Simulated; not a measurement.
# BiTe: trial inputs

Aim: change settings of a sound input for BiTe at random, sound and unsound, see how each run ends, and step back from each failure until it runs.

Program: an electronic-structure code. Level of theory: DFT PBE, scalar-relativistic, plane waves, PAW for the reference; the trials change it, as their inputs show. These are calculated values, not measurements.

11 further runs of the same task are left out: 4 that didn't finish, 7 set aside as unsound or not needed.

### Step 1. The structure to begin with

Symmetry: Fm-3m, No. 225, cubic system. The conventional cell has a = 6.470 Å, b = 6.470 Å, c = 6.470 Å, α = 90.00°, β = 90.00°, γ = 90.00°. Bi (site symmetry m-3m) has 6 Te at 3.23 Å as nearest neighbours. Te (site symmetry m-3m) is surrounded by 6 Bi at 3.23 Å.

As a file:

```
Bi Te
1.0
     0.00000    3.23500    3.23500
     3.23500    0.00000    3.23500
     3.23500    3.23500    0.00000
Bi Te
1 1
Direct
  0.00000 0.00000 0.00000
  0.50000 0.50000 0.50000
```

Source of the structure: the Crystallography Open Database. It is taken as it stands there.

### Step 2. The reference input

File input.yaml:

```yaml
crystal:
  lattice:
    - [0.0, 3.235, 3.235]
    - [3.235, 0.0, 3.235]
    - [3.235, 3.235, 0.0]
  atoms:
    - { symbol: Bi, position: [0.0, 0.0, 0.0] }
    - { symbol: Te, position: [0.5, 0.5, 0.5] }
basis:
  ecutwfc: 420
kpoints:
  mp_grid: { grid: [4, 4, 4] }
hamiltonian:
  xc: pbe
scf:
  occupations: { method: gaussian, width: 0.1 }
output:
  forces: true
  stress: true
  eigenvalues: true
```

Its results, from an earlier run: -9688.3368 eV/atom at zero smearing, pressure 0.65 GPa, largest force 0.000 eV/Å, no gap on the mesh, in 7 SCF cycles and 2.5 s.

Settings here are deliberately varied, not converged. Energies are extrapolated to zero smearing. Many trials also carry a cap on SCF cycles, which stays when other changes are undone.

### Step 3. Trial 1

input.yaml, as its differences from that of step 2:

```diff
@@ -8,2 +8,3 @@
     - { symbol: Te, position: [0.5, 0.5, 0.5] }
+total_charge: 2
 basis:
```

Launch:

```bash
dft run input.yaml --threads 1 --pin off --max-ram 1331MiB --backend cpu --events-out ev --progress --plain --runs-dir out
```

What it wrote (excerpt; [...] marks lines left out):

```text
[...]
SCF converged after 9 iterations
Free energy (F): -19394.392566 eV
[...]
E sigma→0 (E₀):  -19394.384474 eV
Entropy (-TS):   -0.016184 eV (-8.092 meV/atom)
Fermi energy:    7.973445 eV
[...]
--- Forces (eV/Å), atoms counted from 1 ---
  atom   1  Bi    -0.00000000     0.00000000     0.00000000
  atom   2  Te     0.00000000    -0.00000000    -0.00000000
[...]
--- Stress (GPa, compression-positive) ---
       -0.692216      -0.000000      -0.000000
        0.000000      -0.692216      -0.000000
       -0.000000      -0.000000      -0.692216
  P = ⅓ Tr σ = -0.6922 GPa (-6.922 kbar)
--- Band table (eV; the first three rows and the last of 8) ---
  k-point 0: bands = ["-27.9556", "-27.9556", "-27.9497", "-27.9497", "-27.9497", "-13.7768", "-13.7768", "-13.7626", "-13.7626", "-13.7626", "-3.5730", "1.5385", "7.4548", "7.4548", "7.4548", "12.2338", "12.2338", "12.2338", "15.3247"]
[...]
```

Run time: 3.2 s. Hardware: 1 thread of an x86-64 CPU, shared host; peak memory 0.34 GiB.

The run converges in 9 SCF iterations on 8 irreducible k-points: pressure -0.69 GPa (with the neutralising background of the charged cell), no gap on the mesh.

### Step 4. Trial 2

File input.yaml:

```yaml
crystal:
  lattice:
    - [0.0, 3.235, 3.235]
    - [3.235, 0.0, 3.235]
    - [3.235, 3.235, 0.0]
  atoms:
    - { symbol: Bi, position: [-0.0277372725, -0.0106637406, 0.0056276823] }
    - { symbol: Te, position: [0.526900378, 0.5420310697, 0.4660119474] }
basis:
  ecutwfc: 420
kpoints:
  mp_grid: { kspacing: 0.91 }
hamiltonian:
  xc: pbe
scf:
  occupations: { method: gaussian, width: 0.1 }
  max_iter: 20
output:
  forces: true
  stress: true
  eigenvalues: true
  dos: {}
```

Launch:

```bash
dft run input.yaml --threads 1 --pin off --max-ram 1331MiB --backend cpu --events-out ev --progress --plain --runs-dir out
```

What it wrote (excerpt; [...] marks lines left out):

```text
[...]
SCF converged after 7 iterations
Free energy (F): -19375.679534 eV
[...]
E sigma→0 (E₀):  -19375.664203 eV
Entropy (-TS):   -0.030664 eV (-15.332 meV/atom)
Fermi energy:    9.311307 eV
[...]
--- Forces (eV/Å), atoms counted from 1 ---
  atom   1  Bi    -0.69646362    -0.79752582    -1.01259289
  atom   2  Te     0.69646298     0.79752351     1.01261396
[...]
--- Stress (GPa, compression-positive) ---
        6.586975      -0.335406      -1.393217
       -0.335406       6.594993      -1.592808
       -1.393216      -1.592807       7.993786
  P = ⅓ Tr σ = 7.0586 GPa (70.586 kbar)
--- Band table (eV; the first three rows and the last of 8) ---
  k-point 0: bands = ["-27.0694", "-27.0421", "-27.0389", "-26.9900", "-26.9876", "-13.4904", "-13.4523", "-13.4520", "-13.3834", "-13.3827", "-3.7338", "1.8763", "7.0533", "7.5495", "7.5625", "11.5359", "11.5548", "12.2297", "14.6439", "14.8922"]
[...]
```

It took 3.1 s on 1 thread of an x86-64 CPU, shared host; peak memory 0.32 GiB.

The run converges in 7 SCF iterations on 8 irreducible k-points: energy 505 meV per atom above the reference, pressure 7.06 GPa, largest force 1.465 eV/Å, no gap on the mesh.

### Step 5. Trial 3

input.yaml, as its differences from that of step 2:

```diff
@@ -10,8 +10,12 @@
   ecutwfc: 420
+  ecutrho_ratio: 8
 kpoints:
-  mp_grid: { grid: [4, 4, 4] }
+  mp_grid: { kspacing: 0.63 }
 hamiltonian:
   xc: pbe
+  dispersion: rvv10
 scf:
   occupations: { method: gaussian, width: 0.1 }
+  mixing: { algorithm: broyden, preconditioner: kerker_dos }
+  max_iter: 92
 output:
@@ -19,2 +23,3 @@
   stress: true
-  eigenvalues: true
+  eigenvalues: false
+  dos: { method: smearing }
```

Launch:

```bash
dft run input.yaml --threads 1 --pin off --max-ram 1331MiB --backend cpu --events-out ev --progress --plain --runs-dir out
```

What it wrote:

```text
Error: inconsistent input (hamiltonian.dispersion, hamiltonian.xc): `dispersion: rvv10` has no transferable b for PBE exchange — Sabatini et al. (2013) fitted b=6.3 to rPW86, and the PBE refits of Peng & Perdew (2017) are task-dependent (b=6.6 S22 / b=10.0 layered). Use `xc: {exchange: rpw86, correlation: pbe}` for the original rVV10 or `xc: r2scan` for the r²SCAN+rVV10 pairing
```

It took 0.03 s on 1 thread, shared host; peak memory 0.05 GiB.

The program refuses the input.

### Step 6. Trial 3, with the dispersion correction set back

input.yaml, as its differences from that of step 5:

```diff
@@ -15,3 +15,2 @@
   xc: pbe
-  dispersion: rvv10
 scf:
```

Launch:

```bash
dft run input.yaml --threads 1 --pin off --max-ram 1331MiB --backend cpu --events-out ev --progress --plain --runs-dir out
```

What it wrote (excerpt; [...] marks lines left out):

```text
[...]
SCF converged after 10 iterations
Stability not checked: this state was not tested for a lower state beside it, because the mixer in use, unlike msr1, does not test its closes by its own steps (another_mixer; see scf.mixing.algorithm and scf.lower_state_search)
Free energy (F): -19376.514631 eV
[...]
E sigma→0 (E₀):  -19376.498237 eV
Entropy (-TS):   -0.032789 eV (-16.394 meV/atom)
Fermi energy:    9.803969 eV
[...]
--- Forces (eV/Å), atoms counted from 1 ---
  atom   1  Bi    -0.00000000     0.00000000    -0.00000000
  atom   2  Te     0.00000000    -0.00000000     0.00000000
[...]
--- Stress (GPa, compression-positive) ---
        1.263510       0.000000       0.000000
        0.000000       1.263510      -0.000000
       -0.000000       0.000000       1.263510
  P = ⅓ Tr σ = 1.2635 GPa (12.635 kbar)
--- Band table (eV) ---
  k-point 0: bands = ["-27.4232", "-27.4232", "-27.4188", "-27.4188", "-27.4188", "-13.4361", "-13.4361", "-13.4289", "-13.4289", "-13.4289", "-3.7215", "1.6663", "7.2668", "7.2668", "7.2668", "11.9462", "11.9462", "11.9462", "14.4990", "14.4990"]
[...]
settings of this run that can trade accuracy for cost: output.eigenvalues: false. Do not mix this run's numbers with those of runs without the same settings; the input reference describes each key
```

It took 3.2 s on 1 thread of an x86-64 CPU, shared host; peak memory 0.37 GiB.

The run converges in 10 SCF iterations on 4 irreducible k-points: energy 87.7 meV per atom above the reference, pressure 1.26 GPa, no gap on the mesh.

### Step 7. Trial 4

input.yaml, as its differences from that of step 2:

```diff
@@ -9,3 +9,4 @@
 basis:
-  ecutwfc: 420
+  ecutwfc: 300
+  ecutrho_ratio: 4
 kpoints:
@@ -15,3 +16,8 @@
 scf:
-  occupations: { method: gaussian, width: 0.1 }
+  occupations: { method: tetrahedron }
+  mixing: { algorithm: msr1, beta: 0.087, ndim: 2, preconditioner: ldos }
+  initial_density: { chi_scale: 0, normalization: atom }
+  max_iter: 30
+  convergence: { dr2_threshold: "1e-9 eV" }
+  self_checks: high
 output:
```

Launch:

```bash
dft run input.yaml --threads 1 --pin off --max-ram 1331MiB --backend cpu --events-out ev --progress --plain --runs-dir out
```

What it wrote:

```text
Error: inconsistent input (scf.mixing.preconditioner, scf.occupations.method): ldos needs the smeared local DOS at the Fermi level to build its model. With no smearing kernel (method: fixed, a smearing width below the step floor, tetrahedron integration, or explicit occupations) the LDOS field is never tabulated. Use a smearing scheme with a finite width, or preconditioner: auto
```

It took 0.03 s on 1 thread, shared host; peak memory 0.05 GiB.

The program refuses the input.

### Step 8. Trial 4, with the mixing set back

input.yaml, as its differences from that of step 7:

```diff
@@ -17,4 +17,2 @@
   occupations: { method: tetrahedron }
-  mixing: { algorithm: msr1, beta: 0.087, ndim: 2, preconditioner: ldos }
-  initial_density: { chi_scale: 0, normalization: atom }
   max_iter: 30
```

Launch:

```bash
dft run input.yaml --threads 1 --pin off --max-ram 1331MiB --backend cpu --events-out ev --progress --plain --runs-dir out
```

What it wrote (excerpt; [...] marks lines left out):

```text
Warning: output.forces, output.stress, relax.cell or npt_langevin: where a Kohn–Sham band that disperses or a degenerate level is filled in part under the method tetrahedron, the forces or the stress that this run publishes need not agree with its energy (scf.occupations.method in the [...]
Warning: basis.ecutwfc = 300 eV is below the records' recommended 420 eV, and the density's cutoff is lower with it unless basis.ecutrho_ratio is high enough to keep the records' density cutoff: compare with a run at a higher cutoff
Warning: basis.ecutrho_ratio = 4 (ecutrho = 1200 eV) is below the records' recommended 1680 eV
Warning: output.stress: scf.convergence.dr2_threshold = 1e-9 eV is looser than the 2e-10 eV advised for a printed stress (1e-10 eV for each atom of the cell: 2). What an SCF threshold leaves in a stress goes as its square root, and in the free energy as the threshold itself, and one [...]
Warning: RAYON_NUM_THREADS=1 ignored (pool sized by the plan → 1); use --threads N
band count auto-derived: 21 (N_el = 31.0; filled up to band 16; 20 by the electrons, moments and atoms)
[...]
Pseudopotentials: kind: paw
Pseudopotential: Bi, paw, valence charge 15, recommended cutoff 420 eV (normal), Bi.paw
Pseudopotential: Te, paw, valence charge 16, recommended cutoff 420 eV (normal), Te.paw
Functional definition: PBE
[...]
Bands: 21, of which v1, the nominal top of the filled ones, is band 16 counted from 1 (15 counted from 0)
Symmetry: 48 space group operations
Space group: Fm-3m (ITA 225), of the structure as read, at distance tolerance 4.1e-5 Å
k-points: 8 of 64
[...]
SCF iter   1: F=—  HF=-19376.658790 eV  |F-HF|=—  |Δ(HF+E_count)|=         —  Δρ=2.26e-3  dr2=1.02e-3  ethr=1.77e-3  ⟨swp⟩=7.0  Hψ=893  notcnv=0
[...]
SCF iter   7: F=-19376.657823 eV  HF=-19376.657823 eV  |F-HF|=1.93e-10  |Δ(HF+E_count)|=   1.39e-7  Δρ=7.07e-7  dr2=3.98e-10  ethr=3.23e-12  ⟨swp⟩=5.2  Hψ=668  notcnv=0
[...]
SCF converged after 7 iterations
Stability not checked: this state was not tested for a lower state beside it, because cold or Methfessel-Paxton smearing, or corrected tetrahedra, fill the levels in a way that the test cannot read (fill_not_monotonic; see scf.lower_state_search)
Free energy (F): -19376.657823 eV
[...]
E sigma→0 (E₀):  -19376.657823 eV
Entropy (-TS):   -0.014605 eV (-7.302 meV/atom)
Fermi energy:    10.357995 eV
[...]
--- Forces (eV/Å), atoms counted from 1 ---
  atom   1  Bi    -0.00000000     0.00000000     0.00000000
  atom   2  Te     0.00000000    -0.00000000    -0.00000000
[...]
--- Stress (GPa, compression-positive) ---
        0.634252       0.000000       0.000000
        0.000000       0.634252       0.000000
        0.000000       0.000000       0.634252
  P = ⅓ Tr σ = 0.6343 GPa (6.343 kbar)
--- Band table (eV; the first three rows and the last of 8) ---
[... band rows left out ...]
[...]
```

Wall time 1.9 s (1 thread of an x86-64 CPU, shared host); peak memory 0.3 GiB.

The run converges in 7 SCF iterations on 8 irreducible k-points: energy 7.87 meV per atom above the reference, pressure 0.63 GPa, no gap on the mesh. It warns that the cutoff lies under the recommended one; that forces and stress under tetrahedra may miss the energy's slope; that the typed SCF threshold is loose for the stress.

### Step 9. Trial 5

input.yaml, as its differences from that of step 2:

```diff
@@ -15,3 +15,6 @@
 scf:
-  occupations: { method: gaussian, width: 0.1 }
+  occupations: { method: cold, width: 0.0055 }
+  mixing: { algorithm: linear }
+  convergence: { dr2_threshold: "1e-5 eV" }
+  max_iter: 81
 output:
```

Launch:

```bash
dft run input.yaml --threads 1 --pin off --max-ram 1331MiB --backend cpu --events-out ev --progress --plain --runs-dir out
```

What it wrote:

```text
Error: YAML parse error: error: line 17 column 24: unknown variant `linear`, expected one of auto, anderson, broyden, msr1
  --> <input>:17:24
   |
15 | scf:
16 |   occupations: { method: cold, width: 0.0055 }
17 |   mixing: { algorithm: linear }
   |                        ^ unknown variant `linear`, expected one of auto, anderson, broyden, msr1
18 |   convergence: { dr2_threshold: "1e-5 eV" }
19 |   max_iter: 81
   |
```

Wall time 0.05 s (1 thread, shared host); peak memory 0.05 GiB.

The program refuses the input.

### Step 10. Trial 5, with the mixing set back

input.yaml, as its differences from that of step 9:

```diff
@@ -16,3 +16,2 @@
   occupations: { method: cold, width: 0.0055 }
-  mixing: { algorithm: linear }
   convergence: { dr2_threshold: "1e-5 eV" }
```

Launch:

```bash
dft run input.yaml --threads 1 --pin off --max-ram 1331MiB --backend cpu --events-out ev --progress --plain --runs-dir out
```

What it wrote:

```text
Warning: scf.convergence.dr2_threshold = 1e-5 eV is looser than this run's default, which is 1e-7 eV or tighter. The error in the forces grows as the threshold's square root, so leave the key out unless less accurate forces are enough
Warning: output.stress: scf.convergence.dr2_threshold = 1e-5 eV is looser than the 2e-10 eV advised for a printed stress (1e-10 eV for each atom of the cell: 2). What an SCF threshold leaves in a stress goes as its square root, and in the free energy as the threshold itself, and one threshold admits the most on a small cell: of the crystals measured, under no hybrid functional and no lock of the moments, on runs that ended without the residual-converged pass, on stresses that held no estimate of that error, the worst erred by over 100 MPa in a component at 1e-7 eV an atom and by under 5 at 1e-10. Set scf.convergence.dr2_threshold to 2e-10 eV or tighter. The threshold is an SCF's pass mark: one that does not reach it within its budget of iterations ends unconverged, or closes short of it on a stop that the run arms, and scf.convergence.dr2_threshold's page says what that costs each kind of run
Warning: RAYON_NUM_THREADS=1 ignored (pool sized by the plan → 1); use --threads N
Engine: dft, x86_64-unknown-linux-gnu
Pseudopotentials: kind: paw
Pseudopotential: Bi, paw, valence charge 15, recommended cutoff 420 eV (normal), Bi.paw
Pseudopotential: Te, paw, valence charge 16, recommended cutoff 420 eV (normal), Te.paw
Functional definition: PBE
  parameter kappa = 0.804
  parameter beta = 0.06672455060314922
  exchange = pbe_x(kappa = kappa, mu = beta*pi^2/3)
  correlation = pbe_c(beta = beta)
Crystal: 2 atoms, lattice volume = 67.710 Å³
Basis set: ecut = 420 eV, 1363 PW (Γ), exchange–correlation on 64×64×64 points (8 copies of the dense FFT grid, shifted against one another)
Bands: 20, of which v1, the nominal top of the filled ones, is band 16 counted from 1 (15 counted from 0)
Symmetry: 48 space group operations
Space group: Fm-3m (ITA 225), of the structure as read, at distance tolerance 4.1e-5 Å
k-points: 8 of 64
Non-local potential: Bi, projectors of the file, l = 0: 2, l = 1: 2, l = 2: 2, l = 3: 2
Non-local potential: Te, projectors of the file, l = 0: 2, l = 1: 2, l = 2: 2, l = 3: 2
PAW form: soft (Blöchl's): semilocal exchange-correlation on the pseudo side does not see the compensation charge
PAW one-centre angular grid: Bi, 590 points (default); XC on 64 Gauss nodes
PAW one-centre angular grid: Te, 590 points (default); XC on 64 Gauss nodes
Initial density: superposition of atomic densities (neutral atoms: chi_scale 0, normalization atom), corrected by the library's trained network
Initial wavefunctions: pseudopotential atomic-orbital guess
Functional: x = pbe(κ = 0.804, μ = 0.2195149727645171), c = pbe(β = 0.06672455060314922)
SCF iter   1: F=—  HF=-19376.673476 eV  |F-HF|=—  |Δ(HF+E_count)|=         —  Δρ=2.00e-3  dr2=4.97e-3  ethr=1.77e-3  ⟨swp⟩=6.6  Hψ=845  notcnv=0
preconditioner: auto → LDOS  [insulator: Δε(μ)=0.085 eV  Ē_g=9.527 eV  σ=0.005 eV  W_gap=0.83  n_scr=14 (ndim 8)  ℏωp=15.0 eV  f_vac=0.012  D(μ)=27.92/eV (n_scr^D=724)  ε∞_Penn≈3.5  β→1.0]
SCF iter   2: F=—  HF=-19376.670797 eV  |F-HF|=—  |Δ(HF+E_count)|=   2.68e-3  S|Δr|=    0.00e0  Δρ=1.66e-3  dr2=3.35e-3  ethr=1.60e-5  ⟨swp⟩=2.5  Hψ=343  notcnv=0  defer=5
preconditioner: auto → none  [insulator: Δε(μ)=0.084 eV  Ē_g=9.525 eV  σ=0.005 eV  W_gap=0.83  n_scr=14 (ndim 8)  ℏωp=15.0 eV  f_vac=0.009  D(μ)=27.92/eV (n_scr^D=724)  ε∞_Penn≈3.5  β→0.5]
SCF iter   3: F=—  HF=-19376.670586 eV  |F-HF|=—  |Δ(HF+E_count)|=   2.11e-4  S|Δr|=    0.00e0  Δρ=7.59e-4  dr2=3.70e-4  ethr=1.08e-5  ⟨swp⟩=3.0  Hψ=236  notcnv=0  defer=5
SCF iter   4: F=—  HF=-19376.671055 eV  |F-HF|=—  |Δ(HF+E_count)|=   4.69e-4  S|Δr|=    0.00e0  Δρ=3.21e-4  dr2=4.71e-5  ethr=1.20e-6  ⟨swp⟩=2.0  Hψ=225  notcnv=0  defer=5
SCF iter   5: F=—  HF=-19376.671231 eV  |F-HF|=—  |Δ(HF+E_count)|=   1.76e-4  S|Δr|=    0.00e0  Δρ=6.75e-5  dr2=1.62e-6  ethr=3.23e-8  ⟨swp⟩=9.1  Hψ=870  notcnv=0
SCF iter   6: F=-19376.671237 eV  HF=-19376.671237 eV  |F-HF|=4.37e-8  |Δ(HF+E_count)|=   6.19e-6  S|Δr|=    0.00e0  Δρ=1.07e-5  dr2=8.09e-8  ethr=5.22e-9  ⟨swp⟩=3.4  Hψ=628  notcnv=0
SCF 1 converged in 6 iterations: F = -19376.671237 eV  dr2 = 8.09e-8
SCF converged after 6 iterations
Stability not checked: this state was not tested for a lower state beside it, because cold or Methfessel-Paxton smearing, or corrected tetrahedra, fill the levels in a way that the test cannot read (fill_not_monotonic; see scf.lower_state_search)
Free energy (F): -19376.671237 eV
Harris-Foulkes:  -19376.671237 eV  (|F-HF|=4.37e-8)
Internal energy: -19376.670977 eV  (E = F + TS)
E sigma→0 (E₀):  -19376.671150 eV
Entropy (-TS):   -0.000260 eV (-0.130 meV/atom)
Fermi energy:    9.827823 eV
--- Per-component energies (eV) ---
  E_band       = -363.608878
  E_kinetic    = 481.827921
  E_local      = -2761.715425  (includes V_loc(G=0)·N_el)
  E_nonlocal   = 249.925523
  E_hartree    = 1290.172683
  E_xc         = -275.451340
  E_vxc        = -248.142785  (∫ρ·V_xc dr)
  E_paw        = -15325.273999  (= ΣΔE_a)
  E_vpaw       = -665.860667  (= ΣTr[D̂ρ^β])
  E_aug_tail   = -0.000614  (compensation charges beyond the density's cutoff)
  E_ewald      = -3036.155726
  E_smearing   = -0.000260  (= −TS)
  E_closure    = -0.000000  (closes the sum)
  Σ components = -19376.671237   (vs F -19376.671237, Δ=0.00e0)
--- Forces (eV/Å), atoms counted from 1 ---
  atom   1  Bi    -0.00000000     0.00000000     0.00000000
  atom   2  Te     0.00000000     0.00000000     0.00000000
  max |Σ_I F_I| component: 2.34e-29 eV/Å
--- Stress (GPa, compression-positive) ---
        0.387194      -0.000000       0.000000
       -0.000000       0.387194      -0.000000
        0.000000       0.000000       0.387194
  P = ⅓ Tr σ = 0.3872 GPa (3.872 kbar)
--- Band table (eV; the first three rows and the last of 8) ---
  k-point 0: bands = ["-27.4700", "-27.4700", "-27.4700", "-27.4692", "-27.4692", "-13.2859", "-13.2859", "-13.2856", "-13.2856", "-13.2856", "-3.6853", "1.7205", "7.2809", "7.2809", "7.2809", "11.9935", "11.9935", "11.9935", "14.5230", "14.5230"]
  k-point 1: bands = ["-27.4699", "-27.4698", "-27.4698", "-27.4691", "-27.4691", "-13.2888", "-13.2888", "-13.2848", "-13.2821", "-13.2821", "-3.1339", "0.5247", "7.4748", "7.4748", "7.7143", "10.3203", "10.4904", "10.4904", "14.6837", "15.6041"]
  k-point 2: bands = ["-27.4697", "-27.4697", "-27.4697", "-27.4689", "-27.4689", "-13.2918", "-13.2918", "-13.2839", "-13.2785", "-13.2785", "-1.7542", "-1.3825", "7.9019", "7.9019", "8.2369", "9.0259", "9.2211", "9.2211", "17.1590", "17.6583"]
  k-point 7: bands = ["-27.4697", "-27.4697", "-27.4693", "-27.4692", "-27.4689", "-13.2961", "-13.2862", "-13.2823", "-13.2823", "-13.2753", "-1.4038", "-1.0032", "4.8610", "4.8610", "8.2462", "9.5916", "13.7748", "13.7748", "14.9983", "14.9983"]
```

It took 2.5 s on 1 thread of an x86-64 CPU, shared host; peak memory 0.33 GiB.

The run converges in 6 SCF iterations on 8 irreducible k-points: energy 1.20 meV per atom above the reference, pressure 0.39 GPa, no gap on the mesh. It warns that the SCF threshold is loose for the forces; that the typed SCF threshold is loose for the stress.

(Part 1 of 2 ends here.)
